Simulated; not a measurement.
ZrB:

```xyz
2
Lattice="0.0000 2.3250 2.3250 2.3250 0.0000 2.3250 2.3250 2.3250 0.0000" Properties=species:S:1:pos:R:3 pbc="T T T"
Zr    0.0000    0.0000    0.0000
B     2.3250    2.3250    2.3250
```

Base run:

* Program: an electronic-structure code
* Functional: PBEsol
* Potentials or basis: built-in PAW
* Cutoff: 420 eV
* Density cutoff: 1680 eV
* k mesh: 10 × 10 × 10
* Occupations: fermi-dirac, width 0.05 eV
* Spin: no spin polarisation
* Hubbard terms: Zr d U = 1 eV

Its results: band gap on the k mesh none (metal or under the smearing width); pressure 30.7 GPa.

**Question.** After a change of settings the same cell gave: band gap on the k mesh none (metal or under the smearing width); pressure 36.2 GPa. Which change was it?
A. hubbard terms from Zr d U = 1 eV to Zr d U = 4 eV
B. potentials or basis from built-in PAW to built-in PAW earlier set; cutoff from 420 eV to 710 eV; density cutoff from 1680 eV to 2840 eV; hubbard terms from Zr d U = 1 eV to none; hubbard projectors from ortho-atomic (the default) to none
C. k mesh from 10 × 10 × 10 to 8 × 8 × 8; hubbard terms from Zr d U = 1 eV to none; hubbard projectors from ortho-atomic (the default) to none

**Answer.** A.

Caveats: the pressure on the cell as given is tens of GPa; U without spin polarisation on a metal has little footing; the PAW data sets come from PBE, with cores solved anew for the run's functional, which leaves a small shift of forces and pressure; the U is typed as a test and isn't derived for this compound.

Not every run made on this cell is shown here.

Run times: 5 timed runs behind this (inputs of 2 atoms) took 0.82 to 3.2 s of wall time each (median 1.9 s), on 2 threads of various AMD EPYC, Arm Neoverse and Intel Xeon processors. Among them: PBEsol+U band structure (2 runs), 1.9 to 2.4 s each; PBEsol band structure, 3.2 s. The times give a sense of scale, and aren't a controlled comparison. The hosts were shared, so the times are rough. The program was a development build.
